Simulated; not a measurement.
# CaC2: an energy map of one atom, part 2 of 2

The task, for CaC2: map the energy of atom 2 (C) over a plane.

DFT LDA, scalar-relativistic, plane waves, PAW. Earlier steps stand in the parts before.

### Step 8. Point p = 0.600, q = -0.600

input.yaml reads:

```yaml
crystal:
  lattice:
    - [-1.894876555, 2.44326123, 2.68013118]
    - [1.894876555, -2.44326123, 2.68013118]
    - [1.894876555, 2.44326123, -2.68013118]
  atoms:
    - { symbol: Ca, position: [0.0, 0.0, 0.0] }
    - { symbol: C, position: [0.3461275634, 0.5000154992, 1.0700127017] }
    - { symbol: C, position: [0.62876093, 0.5, 0.12876093] }
basis:
  ecutwfc: 420
kpoints:
  mp_grid: { grid: [10, 10, 10] }
hamiltonian:
  xc: lda
scf:
  occupations: { method: gaussian, width: 0.05 }
output:
  forces: true
  stress: true
  eigenvalues: true
```

The log of the run (excerpt; [...] marks lines left out):

```text
[...]
SCF converged after 7 iterations
Free energy (F): -2256.239037 eV
[...]
E sigma→0 (E₀):  -2256.239037 eV
Fermi energy:    5.529751 eV
[...]
--- Forces (eV/Å), atoms counted from 1 ---
  atom   1  Ca    -0.29622704     0.11682600    -2.42581847
  atom   2  C      6.42633531   -13.29126011    -5.92237834
  atom   3  C     -6.13005011    13.17427685     8.34817422
[...]
--- Stress (GPa, compression-positive) ---
        7.100120     -18.993984     -13.062030
      -18.993987      25.955913      30.912587
      -13.062034      30.912594      29.278887
  P = ⅓ Tr σ = 20.7783 GPa (207.783 kbar)
--- Band table (eV; the first three rows and the last of 504) ---
  k-point 0: bands = ["-34.3400", "-15.7136", "-15.6026", "-15.5032", "-8.7828", "1.4544", "2.2498", "2.6138", "3.0133", "7.3291", "8.3888", "9.0153", "9.5803"]
[...]
```

It took 26 s on 1 thread of an Arm CPU, shared host; peak memory 0.61 GiB.

### Step 9. p = 0.600, q = 0.000

Changes to input.yaml since step 8:

```diff
@@ -7,3 +7,3 @@
     - { symbol: Ca, position: [0.0, 0.0, 0.0] }
-    - { symbol: C, position: [0.3461275634, 0.5000154992, 1.0700127017] }
+    - { symbol: C, position: [0.4580623829, 0.6119503188, 1.0700127017] }
     - { symbol: C, position: [0.62876093, 0.5, 0.12876093] }
```

The log of the run (excerpt; [...] marks lines left out):

```text
Warning: RAYON_NUM_THREADS=1 ignored (pool sized by the plan → 1); use --threads N
[...]
Pseudopotentials: kind: paw
Pseudopotential: Ca, paw, valence charge 10, recommended cutoff 420 eV (normal), Ca.paw
Pseudopotential: C, paw, valence charge 4, recommended cutoff 420 eV (normal), C.paw
Functional definition: SPW92
[...]
Crystal: 3 atoms, lattice volume = 49.633 Å³
Basis set: ecut = 420 eV, 971 PW (Γ)
Bands: 13, of which v1, the nominal top of the filled ones, is band 9 counted from 1 (8 counted from 0)
Symmetry: 2 space group operations
Space group: Cm (ITA 8), of the structure as read, at distance tolerance 3.7e-5 Å
k-points: 282 of 1000 (time reversal used)
[...]
SCF iter   1: F=—  HF=-2250.343977 eV  |F-HF|=—  |Δ(HF+E_count)|=         —  Δρ=1.35e-2  dr2=5.45e-2  ethr=1.77e-3  ⟨swp⟩=6.2  Hψ=24722  notcnv=0
[...]
SCF iter   7: F=-2250.323618 eV  HF=-2250.323618 eV  |F-HF|=9.18e-9  |Δ(HF+E_count)|=   1.23e-7  Δρ=9.95e-6  dr2=2.88e-8  ethr=5.56e-10  ⟨swp⟩=6.0  Hψ=18415  notcnv=0
[...]
SCF converged after 7 iterations
Free energy (F): -2250.323618 eV
[...]
E sigma→0 (E₀):  -2250.323618 eV
Fermi energy:    5.202372 eV
[...]
--- Forces (eV/Å), atoms counted from 1 ---
  atom   1  Ca     0.03833941     0.11746152    -0.00000000
  atom   2  C     29.98717882   -60.32692752    -0.00000000
  atom   3  C    -30.02543247    60.20922751     0.00000000
[...]
--- Stress (GPa, compression-positive) ---
       36.620864     -81.900492      -0.000000
      -81.900496     150.861455       0.000000
       -0.000000       0.000000      -7.241919
  P = ⅓ Tr σ = 60.0801 GPa (600.801 kbar)
--- Band table (eV; the first three rows and the last of 282) ---
  k-point 0: bands = ["-34.7989", "-16.0607", "-16.0433", "-15.8864", "-9.1362", "1.4644", "1.5347", "1.6601", "3.3119", "7.2308", "8.4917", "9.3376", "9.3560"]
[...]
```

Run time: 15 s. Hardware: 1 thread of an Arm CPU, shared host; peak memory 0.46 GiB.

### Step 10. Point p = -0.600, q = -0.300

Changes to input.yaml since step 9:

```diff
@@ -7,3 +7,3 @@
     - { symbol: Ca, position: [0.0, 0.0, 0.0] }
-    - { symbol: C, position: [0.4580623829, 0.6119503188, 1.0700127017] }
+    - { symbol: C, position: [0.2284483473, 0.3320822715, 0.6724654383] }
     - { symbol: C, position: [0.62876093, 0.5, 0.12876093] }
```

The log of the run (excerpt; [...] marks lines left out):

```text
[...]
SCF converged after 6 iterations
Free energy (F): -2253.482324 eV
[...]
E sigma→0 (E₀):  -2253.482321 eV
Entropy (-TS):   -0.000006 eV (-0.002 meV/atom)
Fermi energy:    4.898416 eV
[...]
--- Forces (eV/Å), atoms counted from 1 ---
  atom   1  Ca    -2.97766050    -2.51805530     0.21457027
  atom   2  C      4.96386066    10.87192648     1.34487669
  atom   3  C     -1.98619593    -8.35382673    -1.55944974
[...]
--- Stress (GPa, compression-positive) ---
        6.983378       1.353207      -5.182255
        1.353209     -36.940299     -11.003297
       -5.182255     -11.003297      -5.730789
  P = ⅓ Tr σ = -11.8959 GPa (-118.959 kbar)
--- Band table (eV; the first three rows and the last of 504) ---
  k-point 0: bands = ["-33.5931", "-15.0680", "-14.8623", "-14.8310", "-6.1820", "0.1174", "2.2686", "4.4665", "4.8224", "5.0995", "5.7414", "9.5022", "9.9627"]
[...]
```

Run time: 25 s. Hardware: 1 thread of an Arm CPU, shared host; peak memory 0.61 GiB.

### Step 11. At p = -0.300, q = -0.600

Changes to input.yaml since step 10:

```diff
@@ -7,3 +7,3 @@
     - { symbol: Ca, position: [0.0, 0.0, 0.0] }
-    - { symbol: C, position: [0.2284483473, 0.3320822715, 0.6724654383] }
+    - { symbol: C, position: [0.215892594, 0.3320900211, 0.7718522541] }
     - { symbol: C, position: [0.62876093, 0.5, 0.12876093] }
```

The log of the run:

```text
Warning: RAYON_NUM_THREADS=1 ignored (pool sized by the plan → 1); use --threads N
Engine: dft, aarch64-unknown-linux-gnu
Pseudopotentials: kind: paw
Pseudopotential: Ca, paw, valence charge 10, recommended cutoff 420 eV (normal), Ca.paw
Pseudopotential: C, paw, valence charge 4, recommended cutoff 420 eV (normal), C.paw
Functional definition: SPW92
  exchange = slater_x
  correlation = pw_c
Crystal: 3 atoms, lattice volume = 49.633 Å³
Basis set: ecut = 420 eV, 971 PW (Γ)
Bands: 13, of which v1, the nominal top of the filled ones, is band 9 counted from 1 (8 counted from 0)
Symmetry: 1 space group operations
Space group: P1 (ITA 1), of the structure as read, at distance tolerance 3.7e-5 Å
k-points: 504 of 1000 (time reversal used)
Non-local potential: Ca, projectors of the file, l = 0: 3, l = 1: 2, l = 2: 2
Non-local potential: C, projectors of the file, l = 0: 2, l = 1: 2, l = 2: 1
PAW form: soft (Blöchl's): semilocal exchange-correlation on the pseudo side does not see the compensation charge
PAW frozen core: Ca, regenerated for the run's functional, and the local potential with it (the file was generated under x = pbe(κ = 0.804, μ = 0.2195149727645171), c = pbe(β = 0.06672455060314922))
PAW frozen core: C, regenerated for the run's functional, and the local potential with it (the file was generated under x = pbe(κ = 0.804, μ = 0.2195149727645171), c = pbe(β = 0.06672455060314922))
PAW one-centre angular grid: Ca, 110 points (default); XC on 64 Gauss nodes
PAW one-centre angular grid: C, 110 points (default); XC on 64 Gauss nodes
Initial density: superposition of atomic densities (neutral atoms: chi_scale 0, normalization atom), corrected by the library's trained network
Initial wavefunctions: pseudopotential atomic-orbital guess
Functional: x = slater, c = lda
SCF iter   1: F=—  HF=-2255.257430 eV  |F-HF|=—  |Δ(HF+E_count)|=         —  Δρ=6.55e-3  dr2=1.47e-2  ethr=1.77e-3  ⟨swp⟩=6.5  Hψ=44472  notcnv=0
preconditioner: auto → none  [insulator: Δε(μ)=0.600 eV  Ē_g=13.922 eV  σ=0.050 eV  W_gap=1.00  n_scr=12 (ndim 8)  ℏωp=21.1 eV  f_vac=0.000  D(μ)=0.00/eV (n_scr^D=0)  ε∞_Penn≈3.3]
SCF iter   2: F=—  HF=-2255.253047 eV  |F-HF|=—  |Δ(HF+E_count)|=   4.38e-3  Δρ=2.83e-3  dr2=2.84e-3  ethr=8.18e-5  ⟨swp⟩=3.0  Hψ=16756  notcnv=0
SCF iter   3: F=—  HF=-2255.252524 eV  |F-HF|=—  |Δ(HF+E_count)|=   5.23e-4  Δρ=9.55e-4  dr2=4.04e-4  ethr=1.58e-5  ⟨swp⟩=2.0  Hψ=8614  notcnv=0
SCF iter   4: F=—  HF=-2255.252402 eV  |F-HF|=—  |Δ(HF+E_count)|=   1.22e-4  Δρ=2.70e-4  dr2=1.45e-5  ethr=2.24e-6  ⟨swp⟩=2.0  Hψ=8853  notcnv=0
SCF iter   5: F=—  HF=-2255.252401 eV  |F-HF|=—  |Δ(HF+E_count)|=   1.09e-6  Δρ=2.68e-5  dr2=3.41e-7  ethr=8.05e-8  ⟨swp⟩=2.7  Hψ=9236  notcnv=0
SCF iter   6: F=-2255.252401 eV  HF=-2255.252401 eV  |F-HF|=1.20e-8  |Δ(HF+E_count)|=   5.17e-8  Δρ=6.55e-6  dr2=2.00e-8  ethr=5.56e-10  ⟨swp⟩=5.2  Hψ=30289  notcnv=0
SCF 1 converged in 6 iterations: F = -2255.252401 eV  dr2 = 2.00e-8
SCF converged after 6 iterations
Free energy (F): -2255.252401 eV
Harris-Foulkes:  -2255.252401 eV  (|F-HF|=1.20e-8)
Internal energy: -2255.252401 eV  (E = F + TS)
E sigma→0 (E₀):  -2255.252401 eV
Fermi energy:    5.111869 eV
--- Per-component energies (eV) ---
  E_band       = -152.775863
  E_kinetic    = 438.324381
  E_local      = -954.404363  (includes V_loc(G=0)·N_el)
  E_nonlocal   = 123.278350
  E_hartree    = 299.957031
  E_xc         = -225.823063
  E_vxc        = -282.323441  (∫ρ·V_xc dr)
  E_paw        = -996.995409  (= ΣΔE_a)
  E_vpaw       = -77.563556  (= ΣTr[D̂ρ^β])
  E_aug_tail   = 0.000005  (compensation charges beyond the density's cutoff)
  E_ewald      = -939.998163
  E_core_change = 0.408831  (= ΣΔE_core)
  E_smearing   = -0.000000  (= −TS)
  E_closure    = -0.000000  (closes the sum)
  Σ components = -2255.252401   (vs F -2255.252401, Δ=0.00e0)
--- Forces (eV/Å), atoms counted from 1 ---
  atom   1  Ca    -0.42066600     0.09339054    -1.56911387
  atom   2  C      1.80167204     8.58286752     5.43220602
  atom   3  C     -1.38100486    -8.67624428    -3.86312249
  max |Σ_I F_I| component: 3.03e-5 eV/Å
--- Stress (GPa, compression-positive) ---
       -0.833180      -3.043001      -3.486168
       -3.043001     -43.221894     -18.566161
       -3.486169     -18.566163      -1.077974
  P = ⅓ Tr σ = -15.0443 GPa (-150.443 kbar)
--- Band table (eV; the first three rows and the last of 504) ---
  k-point 0: bands = ["-33.8754", "-15.2102", "-15.1822", "-15.0694", "-6.6779", "0.6796", "1.9779", "4.3573", "4.6612", "5.4195", "6.1385", "9.3192", "9.9894"]
  k-point 1: bands = ["-33.8738", "-15.2160", "-15.1870", "-15.0854", "-6.5992", "0.2866", "2.3566", "4.1580", "4.4754", "5.6349", "6.3691", "9.4638", "9.8556"]
  k-point 2: bands = ["-33.8696", "-15.2336", "-15.2014", "-15.1214", "-6.4052", "-0.2753", "2.8618", "3.8641", "4.1513", "5.9715", "6.7778", "9.4178", "10.1172"]
  k-point 503: bands = ["-33.8607", "-15.3456", "-15.2688", "-15.1117", "-5.9576", "-0.8022", "2.8049", "3.0129", "3.8425", "7.2880", "7.6203", "9.3899", "11.1264"]
```

Wall time 27 s (1 thread of an Arm CPU, shared host).

The SCF converged, but the job hit its time limit in the analysis after it, so its record is incomplete and it isn't used below.

### Step 12. All points together

Energy above the undisturbed cell in eV/cell; points alike by symmetry are filled in, and a dash was not computed:

```
 p \ q  -0.600  -0.300  0.000  0.300  0.600
-0.600   5.428   4.783  4.588  4.783  5.428
-0.300       –       –      –      –      –
 0.000   1.222       –  0.000      –  1.222
 0.300       –       –      –      –      –
 0.600   2.027       –  7.942      –  2.027
```

Pressure in GPa:

```
 p \ q  -0.600  -0.300  0.000  0.300  0.600
-0.600   -11.6   -11.9  -11.6  -11.9  -11.6
-0.300       –       –      –      –      –
 0.000   -10.1       –   -5.3      –  -10.1
 0.300       –       –      –      –      –
 0.600    20.8       –   60.1      –   20.8
```

Gap on the mesh in eV:

```
 p \ q  -0.600  -0.300  0.000  0.300  0.600
-0.600    0.00    0.15   0.04   0.15   0.00
-0.300       –       –      –      –      –
 0.000    1.40       –   2.27      –   1.40
 0.300       –       –      –      –      –
 0.600    2.16       –   2.70      –   2.16
```

Where the gap reads zero, the mesh chosen for the insulator is on the coarse side.

### Step 13. Results

What follows sums up all 2 parts.

| quantity | value |
| --- | --- |
| highest point | 7.942 eV/cell at (p, q) = (0.600, 0.000) |
| lowest point away from the origin | 1.222 eV/cell at (0.000, -0.600) |

**Reading.** The undisturbed cell is the lowest computed point. The gap on the mesh runs from 0.00 to 2.70 eV over the map. Where forces pass 15 eV/Å atoms stand far too close, the PAW spheres overlap strongly and those numbers are rough.

These are semilocal Kohn-Sham gaps, which aren't the measured quantity. Such gaps usually fall short of the measured ones.
